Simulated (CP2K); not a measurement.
**PM3 run of AsF3 (arsenic trifluoride)**

What is the energy change on altering one bond length of AsF3 (arsenic trifluoride) at PM3? 

The calculation is run with CP2K 2026.2.

6 further runs of the same task are left out: 4 that didn't finish, 2 set aside as unsound or not needed.

**The experiment to reproduce.**

NIST CCCBDB quotes, for the gas: dipole moment 2.59 D.

The results are compared with them further down.

### 1 The system as given

AsF3: 4 atoms, total charge 0, spin state singlet. As SMILES, `F[As](F)F`. Geometry: relaxed at PBE0-D4/def2-TZVP.

Bond lengths: F1–As2 1.715 Å, As2–F3 1.715 Å, As2–F4 1.715 Å. Angles: F1–As2–F3 95.9°, F1–As2–F4 95.9°, F3–As2–F4 95.9°.

### 2 The energy at PM3

Contents of job.inp:

```
&GLOBAL
  PROJECT job
  RUN_TYPE ENERGY
  PRINT_LEVEL MEDIUM
&END GLOBAL

&FORCE_EVAL
  METHOD QUICKSTEP
  &DFT
    &QS
      METHOD PM3
      EPS_DEFAULT 1.0E-10
      &SE
        &COULOMB
          CUTOFF [angstrom] 50
          RC_RANGE [angstrom] 0
        &END COULOMB
        &EXCHANGE
          CUTOFF [angstrom] 50
          RC_RANGE [angstrom] 0
        &END EXCHANGE
      &END SE
    &END QS
    &POISSON
      PERIODIC NONE
      POISSON_SOLVER ANALYTIC
    &END POISSON
    &SCF
      SCF_GUESS ATOMIC
      EPS_SCF 1.0E-07
      MAX_SCF 100
      ADDED_MOS 4
      &DIAGONALIZATION
        ALGORITHM STANDARD
      &END DIAGONALIZATION
      &MIXING
        METHOD DIRECT_P_MIXING
        ALPHA 0.4
      &END MIXING
    &END SCF
    &PRINT
      &MOMENTS
        PERIODIC F
        REFERENCE COM
        MAX_MOMENT 1
      &END MOMENTS
      &MO ON
        ENERGIES T
        OCCUPATION_NUMBERS T
        NDIGITS 6
        &EACH
          QS_SCF 0
        &END EACH
        ADD_LAST NUMERIC
      &END MO
      &HIRSHFELD OFF
      &END HIRSHFELD
    &END PRINT
  &END DFT
  &SUBSYS
    &CELL
      ABC 13.7 13.8 14.5
      PERIODIC NONE
    &END CELL
    &COORD
      UNIT bohr
      F     -0.8425722     0.7475568     2.5750353
      As    -0.8729590    -0.8640584    -0.2374063
      F      2.2751736    -1.6363705    -0.2130477
      F     -0.5596613     1.7528722    -2.1245813
    &END COORD
    &TOPOLOGY
      &CENTER_COORDINATES
      &END CENTER_COORDINATES
    &END TOPOLOGY
  &END SUBSYS
&END FORCE_EVAL
```

On the command line:

```bash
$ OMP_NUM_THREADS=1 cp2k.psmp -i job.inp > job.out 2>&1
```

Log (excerpt; [...] marks lines left out):

```text
CP2K| version string:                                       CP2K version 2026.2
[...]
 GLOBAL| Method name                                                        CP2K
[...]
 GLOBAL| Run type                                                         ENERGY
[...]
 *** WARNING in qs_environment.F:2210 :: More added MOs requested than     ***
 *** available. The full set of unoccupied MOs will be used. Use           ***
 *** 'ADDED_MOS -1' to always use all available MOs and to get rid of this ***
[...]
                             - Atoms:                                          4
[...]
                             - Spherical basis functions:                     16
[...]
 Number of electrons:                                                         26
[...]
     1 P_Mix/Diag. 0.40E+00    0.0     0.95505237       -50.8451712421 -5.08E+01
[...]
    18 DIIS/Diag.  0.29E-07    0.0     0.00000003       -53.2503752364 -6.39E-14
  *** SCF run converged in    18 steps ***
  Core-core repulsion energy [eV]:                           1409.24911228302744
  Core Hamiltonian energy [eV]:                             -2528.78091428945254
  Two-electron integral energy [eV]:                         -658.96919811412670
  Electronic energy [eV]:                                   -2858.26551334651595
  Total energy [eV]:                                        -1449.01640106348827
  Atomic reference energy [eV]:                              1440.77678908064809
  Heat of formation [kcal/mol]:                              -190.00998130103278
[...]
 SE_DIPOLE| Moment [Debye]          1.77466703       1.75665168       0.48270047
 SE_DIPOLE| Derivative [a.u.]       0.00000000       0.00000000       0.00000000
 ENERGY| Total FORCE_EVAL ( QS ) energy [hartree]            -53.250375236405446
[...]
```

Wall time 0.28 s (1 thread of Arm Neoverse V1, shared host).

### 3 The distorted shape, same level

Contents of qs.inp:

```
&GLOBAL
 PROJECT qs
 RUN_TYPE ENERGY
 PRINT_LEVEL MEDIUM
&END GLOBAL

&FORCE_EVAL
 METHOD Quickstep
 &DFT
  CHARGE 0
  MULTIPLICITY 1
  ! Quickstep
  &QS
   METHOD PM3
   EPS_DEFAULT 1.0E-10
   &SE
    &COULOMB
     CUTOFF [angstrom] 50
     RC_RANGE [angstrom] 0
    &END COULOMB
    &EXCHANGE
     CUTOFF [angstrom] 50
     RC_RANGE [angstrom] 0
    &END EXCHANGE
   &END SE
  &END QS
  &POISSON
   PERIODIC NONE
   POISSON_SOLVER ANALYTIC
  &END POISSON
  ! SCF settings
  &SCF
   SCF_GUESS ATOMIC
   EPS_SCF 1.0E-07
   MAX_SCF 100
   ADDED_MOS 4
   &DIAGONALIZATION
    ALGORITHM STANDARD
   &END DIAGONALIZATION
   &MIXING
    METHOD DIRECT_P_MIXING
    ALPHA 0.4
   &END MIXING
  &END SCF
  ! extra output
  &PRINT
   &MOMENTS
    PERIODIC F
    REFERENCE COM
    MAX_MOMENT 1
   &END MOMENTS
   &MO ON
    ENERGIES T
    OCCUPATION_NUMBERS T
    NDIGITS 6
    &EACH
     QS_SCF 0
    &END EACH
    ADD_LAST NUMERIC
   &END MO
   &HIRSHFELD OFF
   &END HIRSHFELD
  &END PRINT
 &END DFT
 ! atoms, cell and kinds
 &SUBSYS
  ! vacuum box
  &CELL
   ABC [angstrom] 13.7 13.8 14.7
   PERIODIC NONE
  &END CELL
  &COORD
   UNIT bohr
   F     -0.8380142     0.9893038     2.9969091
   As    -0.8729590    -0.8640584    -0.2374063
   F      2.2751736    -1.6363705    -0.2130477
   F     -0.5596613     1.7528722    -2.1245813
  &END COORD
  &TOPOLOGY
   &CENTER_COORDINATES
   &END CENTER_COORDINATES
  &END TOPOLOGY
 &END SUBSYS
&END FORCE_EVAL
```

On the command line:

```bash
$ OMP_NUM_THREADS=1 cp2k.psmp -i qs.inp -o qs.out
```

Log (excerpt; [...] marks lines left out):

```text
CP2K| version string:                                       CP2K version 2026.2
[...]
 GLOBAL| Method name                                                        CP2K
[...]
 GLOBAL| Run type                                                         ENERGY
[...]
 *** WARNING in qs_environment.F:2210 :: More added MOs requested than     ***
 *** available. The full set of unoccupied MOs will be used. Use           ***
 *** 'ADDED_MOS -1' to always use all available MOs and to get rid of this ***
[...]
                             - Atoms:                                          4
[...]
                             - Spherical basis functions:                     16
[...]
 Number of electrons:                                                         26
[...]
     1 P_Mix/Diag. 0.40E+00    0.0     0.99190008       -50.9319100211 -5.09E+01
[...]
    18 DIIS/Diag.  0.42E-07    0.0     0.00000005       -53.2218937028 -1.56E-13
  *** SCF run converged in    18 steps ***
  Core-core repulsion energy [eV]:                           1361.41632279544092
  Core Hamiltonian energy [eV]:                             -2525.57119104596677
  Two-electron integral energy [eV]:                         -568.17302173765790
  Electronic energy [eV]:                                   -2809.65770191479578
  Total energy [eV]:                                        -1448.24137911935486
  Atomic reference energy [eV]:                              1440.77678908064809
  Heat of formation [kcal/mol]:                              -172.13754927154088
[...]
 SE_DIPOLE| Moment [Debye]          1.60629303       2.13563796       1.40437190
 SE_DIPOLE| Derivative [a.u.]       0.00000000       0.00000000       0.00000000
 ENERGY| Total FORCE_EVAL ( QS ) energy [hartree]            -53.221893702786318
[...]
```

Wall time 0.26 s (1 thread of Arm Neoverse V1, shared host).

### 4 Results

Level: PM3.

```
                                                          quantity            value
                                         first shape: total energy     -53.25038 Eh
                                        first shape: dipole moment           2.54 D
                                          first shape: HOMO energy        -11.34 eV
                                          first shape: LUMO energy         -0.54 eV
                                        first shape: HOMO–LUMO gap         10.79 eV
                                    first shape: heat of formation  -190.0 kcal/mol
                                     distorted shape: total energy     -53.22189 Eh
                                    distorted shape: dipole moment           3.02 D
                                      distorted shape: HOMO energy        -11.77 eV
                                      distorted shape: LUMO energy         -1.43 eV
                                    distorted shape: HOMO–LUMO gap         10.34 eV
                                distorted shape: heat of formation  -172.1 kcal/mol
energy change with the F1–As2 bond stretched from 1.715 to 1.973 Å         0.775 eV
```

With the F1–As2 bond stretched from 1.715 to 1.973 Å the energy rises by 0.78 eV (74.8 kJ/mol). The first shape isn't relaxed at this level, so the change isn't measured from a minimum. The measured dipole moment is 2.59 D (NIST CCCBDB); the computed value is 0.05 D (1.8 %) too low.
